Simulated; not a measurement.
# Ge: a test of stability by relaxation and further scans

Aim: for Ge, break the symmetry and see whether a relaxation comes back and disturb the structure and relax it again.

Method: DFT r2SCAN, scalar-relativistic, plane waves, PAW.

2 further runs of the same task are left out: 2 set aside as unsound or not needed.

## 1. The structure to begin with

The structure is orthorhombic, space group Cmmm (No. 65). The conventional cell has a = 2.774 Å, b = 5.101 Å, c = 2.646 Å, α = 90.00°, β = 90.00°, γ = 90.00°. Around Ge (site symmetry mmm) lie 8 Ge at 2.65 to 2.90 Å.

Coordinates:

```cif
data_structure
_symmetry_space_group_name_H-M 'Cmmm'
_symmetry_Int_Tables_number 65
_cell_length_a 2.7735
_cell_length_b 5.1010
_cell_length_c 2.6462
_cell_angle_alpha 90.000
_cell_angle_beta 90.000
_cell_angle_gamma 90.000
_cell_volume 37.44
loop_
_atom_site_label
_atom_site_type_symbol
_atom_site_symmetry_multiplicity
_atom_site_Wyckoff_symbol
_atom_site_fract_x
_atom_site_fract_y
_atom_site_fract_z
_atom_site_occupancy
Ge1 Ge 2 b 0.50000 0.00000 0.00000 1
```

It goes back to an entry of the Materials Project, which need not be the stable form.

It is built from the cell relaxed beforehand with the same method (18.72 Å³/atom).

## 2. The undisturbed cell

File input.yaml:

```yaml
crystal:
  lattice:
    - [5.5470837536, 0.0, 0.0]
    - [2.7735418768, 5.1009774132, 0.0]
    - [2.7735418768, 0.0, 5.2924330543]
  atoms:
    - { symbol: Ge, position: [0.25, 0.0, 0.0] }
    - { symbol: Ge, position: [0.25, 0.5, 0.0] }
    - { symbol: Ge, position: [0.75, 0.0, 0.0] }
    - { symbol: Ge, position: [0.5, 0.0, 0.5] }
    - { symbol: Ge, position: [0.75, 0.5, 0.0] }
    - { symbol: Ge, position: [0.5, 0.5, 0.5] }
    - { symbol: Ge, position: [0.0, 0.0, 0.5] }
    - { symbol: Ge, position: [0.0, 0.5, 0.5] }
basis:
  ecutwfc: 500
kpoints:
  mp_grid: { grid: [8, 8, 8] }
hamiltonian:
  xc: r2scan
scf:
  occupations: { method: gaussian, width: 0.15 }
output:
  forces: true
  stress: true
  eigenvalues: true
```

On the command line:

```
$ dft run input.yaml --threads 2 --pin off --max-ram 5120MiB --backend cpu --events-out ev --progress --plain --runs-dir out
```

Log, shortened:

```text
Warning: RAYON_NUM_THREADS=2 ignored (pool sized by the plan → 2); use --threads N
[...]
Pseudopotentials: kind: paw
Pseudopotential: Ge, paw, valence charge 14, recommended cutoff 500 eV (meta_gga), Ge.paw
Functional definition: r2SCAN
[...]
Crystal: 8 atoms, lattice volume = 149.752 Å³
Basis set: ecut = 500 eV, 3807 PW (Γ), exchange–correlation on 180×180×180 points (64 copies of the dense FFT grid, shifted against one another)
Bands: 68, of which v1, the nominal top of the filled ones, is band 56 counted from 1 (55 counted from 0)
Symmetry: 64 space group operations
Space group: Cmmm (ITA 65), of the structure as read, at distance tolerance 5.3e-5 Å
k-points: 95 of 512
[...]
SCF iter   1: F=—  HF=-34420.054311 eV  |F-HF|=—  |Δ(HF+E_count)|=         —  Δρ=6.71e-3  dr2=2.28e-2  dr2_τ=5.98e-3  ethr=1.77e-3  ⟨swp⟩=5.3  Hψ=21896  notcnv=0  defer=16
[...]
SCF iter   7: F=-34420.154772 eV  HF=-34420.154772 eV  |F-HF|=4.37e-11  |Δ(HF+E_count)|=   1.77e-8  Δρ=1.49e-6  dr2=2.69e-9  dr2_τ=4.17e-11  ethr=8.93e-11  ⟨swp⟩=8.3  Hψ=23124  notcnv=0
[...]
SCF converged after 7 iterations
Free energy (F): -34420.154772 eV
[...]
E sigma→0 (E₀):  -34420.139694 eV
Entropy (-TS):   -0.030156 eV (-3.770 meV/atom)
Fermi energy:    10.969770 eV
[...]
--- Forces (eV/Å), atoms counted from 1 ---
  atom   1  Ge    -0.00000000     0.00000000     0.00000000
  atom   2  Ge     0.00000000     0.00000000     0.00000000
  atom   3  Ge    -0.00000000     0.00000000     0.00000000
  atom   4  Ge     0.00000000    -0.00000000     0.00000000
  atom   5  Ge     0.00000000     0.00000000     0.00000000
  atom   6  Ge     0.00000000    -0.00000000    -0.00000000
  atom   7  Ge    -0.00000000     0.00000000    -0.00000000
  atom   8  Ge     0.00000000     0.00000000     0.00000000
[...]
--- Stress (GPa, compression-positive) ---
        0.248423      -0.000000      -0.000000
       -0.000000      -0.531451      -0.000000
       -0.000000      -0.000000       0.195942
  P = ⅓ Tr σ = -0.0290 GPa (-0.290 kbar)
--- Band table (eV; the first three rows and the last of 95) ---
[...]
```

Run time: 27 s. Hardware: 2 threads of Intel Xeon Platinum 8488C (Sapphire Rapids), shared host; peak memory 1.4 GiB.

The cell is repeated 8 times, 8 atoms in all. Reference values: F = -34420.1548 eV; pressure -0.03 GPa; largest force 0.000 eV/Å; gap on the mesh none (metal).

## 3. Breaking the symmetry

Cell sheared at random, sigma 0.03, atoms nudged by 0.01 Å. Displacements in the unstrained cell, with the mean shift removed:

```
atom  ux (Å)  uy (Å)  uz (Å)
 Ge1  -0.008  -0.006  -0.004
 Ge2   0.010   0.007   0.003
 Ge3   0.002  -0.003   0.013
 Ge4   0.011   0.000  -0.002
 Ge5  -0.015   0.000   0.003
 Ge6   0.003   0.016   0.005
 Ge7  -0.011  -0.004  -0.013
 Ge8   0.006  -0.011  -0.004
```

Strain (xx, yy, zz, yz, xz, xy; engineering shear): (0.0366, 0.0375, -0.0741, 0.0563, 0.0157, 0.0113).

## 4. Single point of the disturbed structure

File input.yaml:

```yaml
crystal:
  lattice:
    - [5.7499078398, 0.0314069917, 0.0436706311]
    - [2.9038351055, 5.308071269, 0.1655171728]
    - [2.9166197576, 0.1647781828, 4.9221815166]
  atoms:
    - { symbol: Ge, position: [0.2494535096, -0.0011552814, -0.000743537] }
    - { symbol: Ge, position: [0.2509412234, 0.5014009573, 0.0004982174] }
    - { symbol: Ge, position: [0.7494403805, -0.000540868, 0.0024586578] }
    - { symbol: Ge, position: [0.5022273035, 7.49731e-05, 0.4995940153] }
    - { symbol: Ge, position: [0.7470071117, 0.5000576018, 0.0004942965] }
    - { symbol: Ge, position: [0.4986194741, 0.5030558385, 0.5009551195] }
    - { symbol: Ge, position: [-0.0002942021, -0.0007529876, 0.4974744737] }
    - { symbol: Ge, position: [0.0026051993, 0.4978597663, 0.4992687567] }
basis:
  ecutwfc: 500
kpoints:
  mp_grid: { grid: [8, 8, 8] }
hamiltonian:
  xc: r2scan
scf:
  occupations: { method: gaussian, width: 0.15 }
output:
  forces: true
  stress: true
  eigenvalues: true
```

On the command line:

```
$ dft run input.yaml --threads 2 --pin off --max-ram 5120MiB --backend cpu --events-out ev --progress --plain --runs-dir out
```

Log, shortened:

```text
Warning: RAYON_NUM_THREADS=2 ignored (pool sized by the plan → 2); use --threads N
[...]
[... 3 set-up lines as earlier in the session ...]
[...]
Crystal: 8 atoms, lattice volume = 148.984 Å³
Basis set: ecut = 500 eV, 3793 PW (Γ), exchange–correlation on 180×180×180 points (64 copies of the dense FFT grid, shifted against one another)
Bands: 68, of which v1, the nominal top of the filled ones, is band 56 counted from 1 (55 counted from 0)
Symmetry: 1 space group operations
Space group: P1 (ITA 1), of the structure as read, at distance tolerance 5.3e-5 Å
k-points: 260 of 512 (time reversal used)
[...]
SCF iter   1: F=—  HF=-34419.099396 eV  |F-HF|=—  |Δ(HF+E_count)|=         —  Δρ=7.17e-3  dr2=2.43e-2  dr2_τ=8.10e-3  ethr=1.77e-3  ⟨swp⟩=5.5  Hψ=60428  notcnv=0  defer=29
[...]
SCF converged after 7 iterations
Free energy (F): -34419.211567 eV
[...]
E sigma→0 (E₀):  -34419.194507 eV
Entropy (-TS):   -0.034120 eV (-4.265 meV/atom)
Fermi energy:    11.063623 eV
[...]
--- Forces (eV/Å), atoms counted from 1 ---
  atom   1  Ge    -0.00714981    -0.01254865    -0.05363046
  atom   2  Ge     0.00972194     0.00949989    -0.02906239
  atom   3  Ge     0.00670983     0.00023294    -0.23912788
  atom   4  Ge     0.00967440     0.01684897     0.09067457
  atom   5  Ge    -0.01497987    -0.00644716    -0.03141271
  atom   6  Ge     0.00346553     0.02187958    -0.02552002
  atom   7  Ge    -0.01208364     0.00174825     0.20826211
  atom   8  Ge     0.00464082    -0.03121558     0.07981646
[...]
--- Stress (GPa, compression-positive) ---
       -4.488123      -0.099067      -0.976942
       -0.099067      -6.066063      -2.859810
       -0.976942      -2.859809      19.210586
  P = ⅓ Tr σ = 2.8855 GPa (28.855 kbar)
--- Band table (eV; the first three rows and the last of 260) ---
[...]
```

Run time: 1.8 min. Hardware: 2 threads of Intel Xeon Platinum 8488C (Sapphire Rapids), shared host; peak memory 2.4 GiB.

## 5. The disturbance

All atoms moved at random, sigma 0.15 Å a component. Displacements in the unstrained cell, with the mean shift removed:

```
atom  ux (Å)  uy (Å)  uz (Å)
 Ge1   0.014  -0.025  -0.223
 Ge2   0.158   0.385   0.143
 Ge3  -0.192   0.207  -0.054
 Ge4   0.139  -0.090   0.213
 Ge5   0.005  -0.241   0.115
 Ge6  -0.054   0.009  -0.129
 Ge7  -0.084  -0.185  -0.157
 Ge8   0.014  -0.058   0.092
```

## 6. The disturbed cell, one point

File input.yaml:

```yaml
crystal:
  lattice:
    - [5.5470837536, 0.0, 0.0]
    - [2.7735418768, 5.1009774132, 0.0]
    - [2.7735418768, 0.0, 5.2924330543]
  atoms:
    - { symbol: Ge, position: [0.2759996696, -0.0049640265, -0.0420541326] }
    - { symbol: Ge, position: [0.2273279548, 0.5753991763, 0.0269582668] }
    - { symbol: Ge, position: [0.7001806722, 0.0405204798, -0.0102491496] }
    - { symbol: Ge, position: [0.5138164247, -0.0177247979, 0.5403301565] }
    - { symbol: Ge, position: [0.7637706723, 0.452667308, 0.0216778108] }
    - { symbol: Ge, position: [0.5016415112, 0.5016739172, 0.4756365278] }
    - { symbol: Ge, position: [0.0177069802, -0.0361843299, 0.4703830078] }
    - { symbol: Ge, position: [-0.0004438851, 0.488612273, 0.5173175125] }
basis:
  ecutwfc: 500
kpoints:
  mp_grid: { grid: [8, 8, 8] }
hamiltonian:
  xc: r2scan
scf:
  occupations: { method: gaussian, width: 0.15 }
output:
  forces: true
  stress: true
  eigenvalues: true
```

On the command line:

```
$ dft run input.yaml --threads 2 --pin off --max-ram 5120MiB --backend cpu --events-out ev --progress --plain --runs-dir out
```

Log, shortened:

```text
Warning: RAYON_NUM_THREADS=2 ignored (pool sized by the plan → 2); use --threads N
[...]
[... 3 set-up lines as earlier in the session ...]
[...]
Crystal: 8 atoms, lattice volume = 149.752 Å³
Basis set: ecut = 500 eV, 3807 PW (Γ), exchange–correlation on 180×180×180 points (64 copies of the dense FFT grid, shifted against one another)
Bands: 68, of which v1, the nominal top of the filled ones, is band 56 counted from 1 (55 counted from 0)
[... 2 set-up lines as earlier in the session ...]
k-points: 260 of 512 (time reversal used)
[...]
SCF iter   1: F=—  HF=-34419.089651 eV  |F-HF|=—  |Δ(HF+E_count)|=         —  Δρ=6.85e-3  dr2=2.90e-2  dr2_τ=9.87e-3  ethr=1.77e-3  ⟨swp⟩=5.3  Hψ=60969  notcnv=0  defer=22
[...]
SCF converged after 8 iterations
Free energy (F): -34419.187183 eV
[...]
E sigma→0 (E₀):  -34419.170733 eV
Entropy (-TS):   -0.032899 eV (-4.112 meV/atom)
Fermi energy:    10.943914 eV
[...]
--- Forces (eV/Å), atoms counted from 1 ---
  atom   1  Ge    -0.09060445     0.69302251     3.41178551
  atom   2  Ge    -0.66485477    -0.56202215    -0.33619944
  atom   3  Ge     0.10938618    -0.32790844     0.06718383
  atom   4  Ge    -0.23013304     0.11044327    -3.72962741
  atom   5  Ge     0.44003751    -0.23074994    -1.05848761
  atom   6  Ge     0.19210453     0.17839554     1.31711126
  atom   7  Ge     0.48090513     0.32641844     0.40904011
  atom   8  Ge    -0.23684328    -0.18759545    -0.08080453
[...]
--- Stress (GPa, compression-positive) ---
        2.908938       0.765239      -0.411998
        0.765239       1.579641      -0.007071
       -0.411998      -0.007071       8.652966
  P = ⅓ Tr σ = 4.3805 GPa (43.805 kbar)
--- Band table (eV; the first three rows and the last of 260) ---
[...]
```

It took 1.9 min on 2 threads of Intel Xeon Platinum 8488C (Sapphire Rapids), shared host; peak memory 2.4 GiB.

[end of part 1 of 2]
